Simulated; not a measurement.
**BFH4SiSn: a few dozen steps of dynamics**

Aim: follow BFH4SiSn for 50 steps with a Nosé-Hoover thermostat (700 K) and see how far bonds stretch and how energy moves between motion and potential.

Method: revPBE/def2-SVP; program: unnamed code, Gaussian basis.

## (1) The relaxed structure

An earlier PBE0-D4 in a triple-zeta def2 set relaxation fixed the geometry. Sn takes the def2 core potential; no spin-orbit term is included.

SMILES `F[B]1[SiH2][SnH2]1`, 8 atoms, charge 0, spin multiplicity 1.

Atoms are counted from 1 here; the program's logs count them from 0.

Bond lengths: F1–B2 1.314 Å, B2–Si3 1.939 Å, B2–Sn4 2.244 Å, Si3–Sn4 2.683 Å, Si3–H5 1.491 Å, Si3–H6 1.487 Å, Sn4–H7 1.711 Å, Sn4–H8 1.702 Å. Angles: F1–B2–Si3 138.9°, F1–B2–Sn4 126.8°, Si3–B2–Sn4 79.4°, B2–Si3–Sn4 55.3°, B2–Si3–H5 132.8°, B2–Si3–H6 108.1°, Sn4–Si3–H5 146.4°, Sn4–Si3–H6 88.0°, H5–Si3–H6 112.3°, B2–Sn4–Si3 45.3°, B2–Sn4–H7 119.9°, B2–Sn4–H8 131.4°, Si3–Sn4–H7 130.2°, Si3–Sn4–H8 105.3°, H7–Sn4–H8 108.4°.

## (2) The run

in.yaml

```yaml
crystal:
  periodic: [false, false, false]
  atoms:
    - {symbol: F, position_ang: [2.415878, -0.732026, 0.525462]}
    - {symbol: B, position_ang: [1.183956, -0.281226, 0.597737]}
    - {symbol: Si, position_ang: [0.191463, 1.330087, 0.175016]}
    - {symbol: Sn, position_ang: [-0.629606, -1.161626, -0.387816]}
    - {symbol: H, position_ang: [0.597657, 2.656707, -0.370621]}
    - {symbol: H, position_ang: [-0.947679, 1.434232, 1.124737]}
    - {symbol: H, position_ang: [-0.459861, -2.083767, -1.819282]}
    - {symbol: H, position_ang: [-2.259606, -1.219481, 0.098966]}
basis:
  gaussian: {orbitals: def2-SVP}
hamiltonian: {xc: {name: revPBE}}
md: {timestep: 2 fs, n_steps: 50, ensemble: nvt_nose_hoover, temperature: 700, initial_velocities: maxwell_boltzmann, seed: 126}
```

On the command line:

```console
$ dft run in.yaml --threads 2 --pin off --events-out ev --progress --plain --max-ram 4352MiB
```

Output:

```text
Functional definition: revPBE
  name "revPBE"
  cite "Zhang & Yang, Phys. Rev. Lett. 80, 890 (1998) doi:10.1103/PhysRevLett.80.890"
  cite "Perdew, Burke & Ernzerhof, Phys. Rev. Lett. 77, 3865 (1996) doi:10.1103/PhysRevLett.77.3865"
  parameter kappa = 1.245
  parameter beta = 0.06672455060314922
  exchange = pbe_x(kappa = kappa, mu = beta*pi^2/3)
  correlation = pbe_c(beta = beta)
1021 factors; their error is unknown
mean field evaluation 1: about -17157.0840 eV, gradient 3.1e1 eV
mean field evaluation 2: about -17150.6772 eV, gradient 5.5e1 eV
mean field evaluation 4: about -17159.8459 eV, gradient 2.7e0 eV
mean field evaluation 8: about -17159.8232 eV, gradient 1.1e-1 eV
mean field evaluation 16: about -17159.8233 eV, gradient 6.3e-5 eV
mean field -17159.82327987 eV, -630.6118741893 hartree, gradient 6.3e-5 eV, S^2 0.000000; 0 other end points of the search recorded, 0 dependent functions left out
the calculation of the forces begins
reference -17159.82332983 eV, -630.6118760253 hartree; 27, 27 occupied and 65, 65 virtual orbitals, 1021 factors
md step     0: t =     0.00 fs  T =   700.0 K  F+E_penalty+E_count = -17159.82327987 eV  E_kin = 0.542892 eV  conserved = -17159.28038788 eV  (26 SCF iters)
these checks for a lower state are left out or cut short: starts, cluster_reference, orbital_swaps, neighbouring_geometries, increment
1021 factors; their error is unknown
mean field -17159.76711139 eV, -630.6098100357 hartree, gradient 1.5e-5 eV, S^2 0.000000; 0 other end points of the search recorded, 0 dependent functions left out
the calculation of the forces begins
reference -17159.76716148 eV, -630.6098118764 hartree; 27, 27 occupied and 65, 65 virtual orbitals, 1021 factors
md step     1: t =     2.00 fs  T =   635.6 K  F+E_penalty+E_count = -17159.76711139 eV  E_kin = 0.492935 eV  conserved = -17159.27418060 eV  (30 SCF iters)
these checks for a lower state are left out or cut short: starts, cluster_reference, orbital_swaps, neighbouring_geometries, increment
1021 factors; their error is unknown
mean field -17159.73424256 eV, -630.6086021285 hartree, gradient 1.6e-5 eV, S^2 0.000000; 0 other end points of the search recorded, 0 dependent functions left out
the calculation of the forces begins
reference -17159.73429262 eV, -630.6086039680 hartree; 27, 27 occupied and 65, 65 virtual orbitals, 1021 factors
md step     2: t =     4.00 fs  T =   590.6 K  F+E_penalty+E_count = -17159.73424256 eV  E_kin = 0.458030 eV  conserved = -17159.27625452 eV  (28 SCF iters)
[... from here on, the SCF cycles and remarks between the steps are left out ...]
md step     3: t =     6.00 fs  T =   546.7 K  F+E_penalty+E_count = -17159.70354055 eV  E_kin = 0.423979 eV  conserved = -17159.27969364 eV  (30 SCF iters)
md step     4: t =     8.00 fs  T =   457.8 K  F+E_penalty+E_count = -17159.63061892 eV  E_kin = 0.355060 eV  conserved = -17159.27583999 eV  (29 SCF iters)
md step     5: t =    10.00 fs  T =   378.3 K  F+E_penalty+E_count = -17159.56581798 eV  E_kin = 0.293391 eV  conserved = -17159.27291994 eV  (29 SCF iters)
md step     6: t =    12.00 fs  T =   358.5 K  F+E_penalty+E_count = -17159.55214905 eV  E_kin = 0.278058 eV  conserved = -17159.27487669 eV  (29 SCF iters)
md step     7: t =    14.00 fs  T =   363.3 K  F+E_penalty+E_count = -17159.55976720 eV  E_kin = 0.281749 eV  conserved = -17159.27919896 eV  (29 SCF iters)
md step     8: t =    16.00 fs  T =   324.6 K  F+E_penalty+E_count = -17159.52831892 eV  E_kin = 0.251735 eV  conserved = -17159.27824584 eV  (29 SCF iters)
md step     9: t =    18.00 fs  T =   268.9 K  F+E_penalty+E_count = -17159.47845508 eV  E_kin = 0.208558 eV  conserved = -17159.27207414 eV  (29 SCF iters)
md step    10: t =    20.00 fs  T =   277.8 K  F+E_penalty+E_count = -17159.48876547 eV  E_kin = 0.215452 eV  conserved = -17159.27607160 eV  (29 SCF iters)
md step    11: t =    22.00 fs  T =   300.2 K  F+E_penalty+E_count = -17159.50964133 eV  E_kin = 0.232844 eV  conserved = -17159.28028122 eV  (29 SCF iters)
md step    12: t =    24.00 fs  T =   263.5 K  F+E_penalty+E_count = -17159.47743507 eV  E_kin = 0.204364 eV  conserved = -17159.27736516 eV  (30 SCF iters)
md step    13: t =    26.00 fs  T =   204.8 K  F+E_penalty+E_count = -17159.42761185 eV  E_kin = 0.158869 eV  conserved = -17159.27380226 eV  (29 SCF iters)
md step    14: t =    28.00 fs  T =   185.9 K  F+E_penalty+E_count = -17159.41218835 eV  E_kin = 0.144196 eV  conserved = -17159.27378034 eV  (30 SCF iters)
md step    15: t =    30.00 fs  T =   208.0 K  F+E_penalty+E_count = -17159.43147614 eV  E_kin = 0.161295 eV  conserved = -17159.27679911 eV  (29 SCF iters)
md step    16: t =    32.00 fs  T =   228.6 K  F+E_penalty+E_count = -17159.44604289 eV  E_kin = 0.177280 eV  conserved = -17159.27640163 eV  (29 SCF iters)
md step    17: t =    34.00 fs  T =   261.5 K  F+E_penalty+E_count = -17159.46700278 eV  E_kin = 0.202838 eV  conserved = -17159.27305816 eV  (28 SCF iters)
md step    18: t =    36.00 fs  T =   339.9 K  F+E_penalty+E_count = -17159.53123235 eV  E_kin = 0.263610 eV  conserved = -17159.27818237 eV  (29 SCF iters)
md step    19: t =    38.00 fs  T =   397.9 K  F+E_penalty+E_count = -17159.57472603 eV  E_kin = 0.308617 eV  conserved = -17159.27884352 eV  (29 SCF iters)
md step    20: t =    40.00 fs  T =   411.2 K  F+E_penalty+E_count = -17159.57900996 eV  E_kin = 0.318884 eV  conserved = -17159.27536940 eV  (30 SCF iters)
md step    21: t =    42.00 fs  T =   428.7 K  F+E_penalty+E_count = -17159.58927431 eV  E_kin = 0.332468 eV  conserved = -17159.27477957 eV  (29 SCF iters)
md step    22: t =    44.00 fs  T =   468.2 K  F+E_penalty+E_count = -17159.61837856 eV  E_kin = 0.363128 eV  conserved = -17159.27626747 eV  (28 SCF iters)
md step    23: t =    46.00 fs  T =   503.0 K  F+E_penalty+E_count = -17159.64409861 eV  E_kin = 0.390107 eV  conserved = -17159.27842682 eV  (29 SCF iters)
md step    24: t =    48.00 fs  T =   508.4 K  F+E_penalty+E_count = -17159.64165392 eV  E_kin = 0.394272 eV  conserved = -17159.27549100 eV  (29 SCF iters)
md step    25: t =    50.00 fs  T =   532.7 K  F+E_penalty+E_count = -17159.65470148 eV  E_kin = 0.413109 eV  conserved = -17159.27359930 eV  (30 SCF iters)
md step    26: t =    52.00 fs  T =   586.5 K  F+E_penalty+E_count = -17159.69942864 eV  E_kin = 0.454865 eV  conserved = -17159.28087175 eV  (30 SCF iters)
md step    27: t =    54.00 fs  T =   571.6 K  F+E_penalty+E_count = -17159.68202795 eV  E_kin = 0.443294 eV  conserved = -17159.27958859 eV  (30 SCF iters)
md step    28: t =    56.00 fs  T =   493.4 K  F+E_penalty+E_count = -17159.61052657 eV  E_kin = 0.382630 eV  conserved = -17159.27302468 eV  (30 SCF iters)
md step    29: t =    58.00 fs  T =   454.9 K  F+E_penalty+E_count = -17159.57500302 eV  E_kin = 0.352831 eV  conserved = -17159.27121834 eV  (29 SCF iters)
md step    30: t =    60.00 fs  T =   484.4 K  F+E_penalty+E_count = -17159.59942803 eV  E_kin = 0.375650 eV  conserved = -17159.27683411 eV  (30 SCF iters)
md step    31: t =    62.00 fs  T =   488.2 K  F+E_penalty+E_count = -17159.60288641 eV  E_kin = 0.378609 eV  conserved = -17159.28160875 eV  (30 SCF iters)
md step    32: t =    64.00 fs  T =   403.7 K  F+E_penalty+E_count = -17159.52619573 eV  E_kin = 0.313096 eV  conserved = -17159.27446499 eV  (30 SCF iters)
md step    33: t =    66.00 fs  T =   336.8 K  F+E_penalty+E_count = -17159.46735596 eV  E_kin = 0.261201 eV  conserved = -17159.27099015 eV  (31 SCF iters)
md step    34: t =    68.00 fs  T =   340.0 K  F+E_penalty+E_count = -17159.47326845 eV  E_kin = 0.263707 eV  conserved = -17159.27769719 eV  (31 SCF iters)
md step    35: t =    70.00 fs  T =   327.3 K  F+E_penalty+E_count = -17159.45875201 eV  E_kin = 0.253870 eV  conserved = -17159.27640072 eV  (31 SCF iters)
md step    36: t =    72.00 fs  T =   295.3 K  F+E_penalty+E_count = -17159.42800800 eV  E_kin = 0.229040 eV  conserved = -17159.27376469 eV  (29 SCF iters)
md step    37: t =    74.00 fs  T =   287.5 K  F+E_penalty+E_count = -17159.41882486 eV  E_kin = 0.223009 eV  conserved = -17159.27380496 eV  (30 SCF iters)
md step    38: t =    76.00 fs  T =   305.5 K  F+E_penalty+E_count = -17159.43188734 eV  E_kin = 0.236954 eV  conserved = -17159.27629650 eV  (31 SCF iters)
md step    39: t =    78.00 fs  T =   303.0 K  F+E_penalty+E_count = -17159.42870502 eV  E_kin = 0.234982 eV  conserved = -17159.27867228 eV  (31 SCF iters)
md step    40: t =    80.00 fs  T =   264.0 K  F+E_penalty+E_count = -17159.38827463 eV  E_kin = 0.204747 eV  conserved = -17159.27193259 eV  (31 SCF iters)
md step    41: t =    82.00 fs  T =   275.8 K  F+E_penalty+E_count = -17159.39497921 eV  E_kin = 0.213887 eV  conserved = -17159.27290283 eV  (31 SCF iters)
md step    42: t =    84.00 fs  T =   328.6 K  F+E_penalty+E_count = -17159.43721411 eV  E_kin = 0.254845 eV  conserved = -17159.27811834 eV  (30 SCF iters)
md step    43: t =    86.00 fs  T =   344.4 K  F+E_penalty+E_count = -17159.44198135 eV  E_kin = 0.267085 eV  conserved = -17159.27515129 eV  (30 SCF iters)
md step    44: t =    88.00 fs  T =   351.5 K  F+E_penalty+E_count = -17159.44038530 eV  E_kin = 0.272578 eV  conserved = -17159.27283645 eV  (30 SCF iters)
md step    45: t =    90.00 fs  T =   387.4 K  F+E_penalty+E_count = -17159.46516488 eV  E_kin = 0.300482 eV  conserved = -17159.27489574 eV  (30 SCF iters)
md step    46: t =    92.00 fs  T =   414.7 K  F+E_penalty+E_count = -17159.48450251 eV  E_kin = 0.321610 eV  conserved = -17159.27883901 eV  (30 SCF iters)
md step    47: t =    94.00 fs  T =   373.1 K  F+E_penalty+E_count = -17159.44390807 eV  E_kin = 0.289392 eV  conserved = -17159.27618593 eV  (30 SCF iters)
md step    48: t =    96.00 fs  T =   320.3 K  F+E_penalty+E_count = -17159.38940749 eV  E_kin = 0.248444 eV  conserved = -17159.26775521 eV  (30 SCF iters)
md step    49: t =    98.00 fs  T =   360.2 K  F+E_penalty+E_count = -17159.42345451 eV  E_kin = 0.279338 eV  conserved = -17159.27602125 eV  (30 SCF iters)
these checks for a lower state are left out or cut short: starts, cluster_reference, orbital_swaps, neighbouring_geometries, increment
1021 factors; their error is unknown
mean field -17159.44372286 eV, -630.5979257263 hartree, gradient 2.1e-5 eV, S^2 0.000000; 0 other end points of the search recorded, 0 dependent functions left out
the calculation of the forces begins
reference -17159.44377319 eV, -630.5979275759 hartree; 27, 27 occupied and 65, 65 virtual orbitals, 1021 factors
1021 factors; their error is unknown
mean field evaluation 416: about -17159.4437 eV, gradient 1.0e-1 eV
mean field -17159.44372286 eV, -630.5979257263 hartree, gradient 2.1e-5 eV, S^2 0.000000; 1 other end points of the search recorded, 0 dependent functions left out
the calculation of the forces begins
reference -17159.44377319 eV, -630.5979275759 hartree; 27, 27 occupied and 65, 65 virtual orbitals, 1021 factors
md step    50: t =   100.00 fs  T =   387.5 K  F+E_penalty+E_count = -17159.44372286 eV  E_kin = 0.300567 eV  conserved = -17159.28075925 eV  (28 SCF iters)
Total energy: -17159.44377319 eV, -630.5979275759 hartree
Atom 0 at     2.411427    -0.822339     0.611520 Å, force    -0.130418     0.568479    -0.205750 eV/Å
Atom 1 at     1.256838    -0.177917     0.455118 Å, force     0.225646    -0.618646     0.531545 eV/Å
Atom 2 at     0.155121     1.480967     0.221369 Å, force     0.207496    -0.602529    -0.629913 eV/Å
Atom 3 at    -0.630311    -1.200110    -0.399085 Å, force    -0.726847     0.291970    -0.011432 eV/Å
Atom 4 at     0.844334     2.325473    -0.833025 Å, force    -0.033616     0.274608     0.288521 eV/Å
Atom 5 at    -0.297755     2.150138     1.499836 Å, force    -0.011454    -0.023518    -0.170161 eV/Å
Atom 6 at    -1.004597    -1.619436    -2.077233 Å, force     0.132257     0.191594     0.236859 eV/Å
Atom 7 at    -2.213530    -1.145896     0.387307 Å, force     0.336938    -0.081957    -0.039669 eV/Å
Dipole moment:     0.085499    -0.019386     0.059601 e Å
```

Run time: 64 s. Hardware: 2 threads of Arm Neoverse V2, shared host.

## (3) Frames and traces

One row in 4; energies are counted from the first frame:

| time (fs) | T (K) | potential (meV) | conserved (meV) | Si3–Sn4 (Å) |
| --- | --- | --- | --- | --- |
| 0.0 | 700 | 0.0 | 0.00 | 2.683 |
| 8.0 | 458 | 192.7 | 4.55 | 2.654 |
| 16.0 | 325 | 295.0 | 2.14 | 2.655 |
| 24.0 | 264 | 345.8 | 3.02 | 2.674 |
| 32.0 | 229 | 377.2 | 3.99 | 2.707 |
| 40.0 | 411 | 244.3 | 5.02 | 2.737 |
| 48.0 | 508 | 181.6 | 4.90 | 2.777 |
| 56.0 | 493 | 212.8 | 7.36 | 2.815 |
| 64.0 | 404 | 297.1 | 5.92 | 2.850 |
| 72.0 | 295 | 395.3 | 6.62 | 2.866 |
| 80.0 | 264 | 435.0 | 8.45 | 2.880 |
| 88.0 | 351 | 382.9 | 7.55 | 2.878 |
| 96.0 | 320 | 433.9 | 12.63 | 2.872 |

Positions (Å) and forces (eV/Å) at 100.0 fs:

```xyz
8

F     2.411   -0.822    0.612   -0.130    0.568   -0.206
B     1.257   -0.178    0.455    0.226   -0.619    0.532
Si    0.155    1.481    0.221    0.207   -0.603   -0.630
Sn   -0.630   -1.200   -0.399   -0.727    0.292   -0.011
H     0.844    2.325   -0.833   -0.034    0.275    0.289
H    -0.298    2.150    1.500   -0.011   -0.024   -0.170
H    -1.005   -1.619   -2.077    0.132    0.192    0.237
H    -2.214   -1.146    0.387    0.337   -0.082   -0.040
```

## (4) Results

| quantity | value |
| --- | --- |
| length | 50 steps of 2.0 fs |
| temperature, first and last frame | 700, 388 K |
| temperature, second half | mean 385 K, from 264 to 586 K |
| swing of the potential | 435 meV |
| largest change of the conserved energy | 12.63 meV |
| range of Si3–Sn4 | 2.649 to 2.881 Å |

The temperature starts at 700 K and ranges from 186 to 700 K; in so small a system it swings widely. The conserved energy moves by 12.63 meV, 2.9 % of the potential's swing, so the step is short enough for this stretch. Si3–Sn4 swings most, by 0.23 Å; no bond breaks. A run of 100 fs gives no averages.
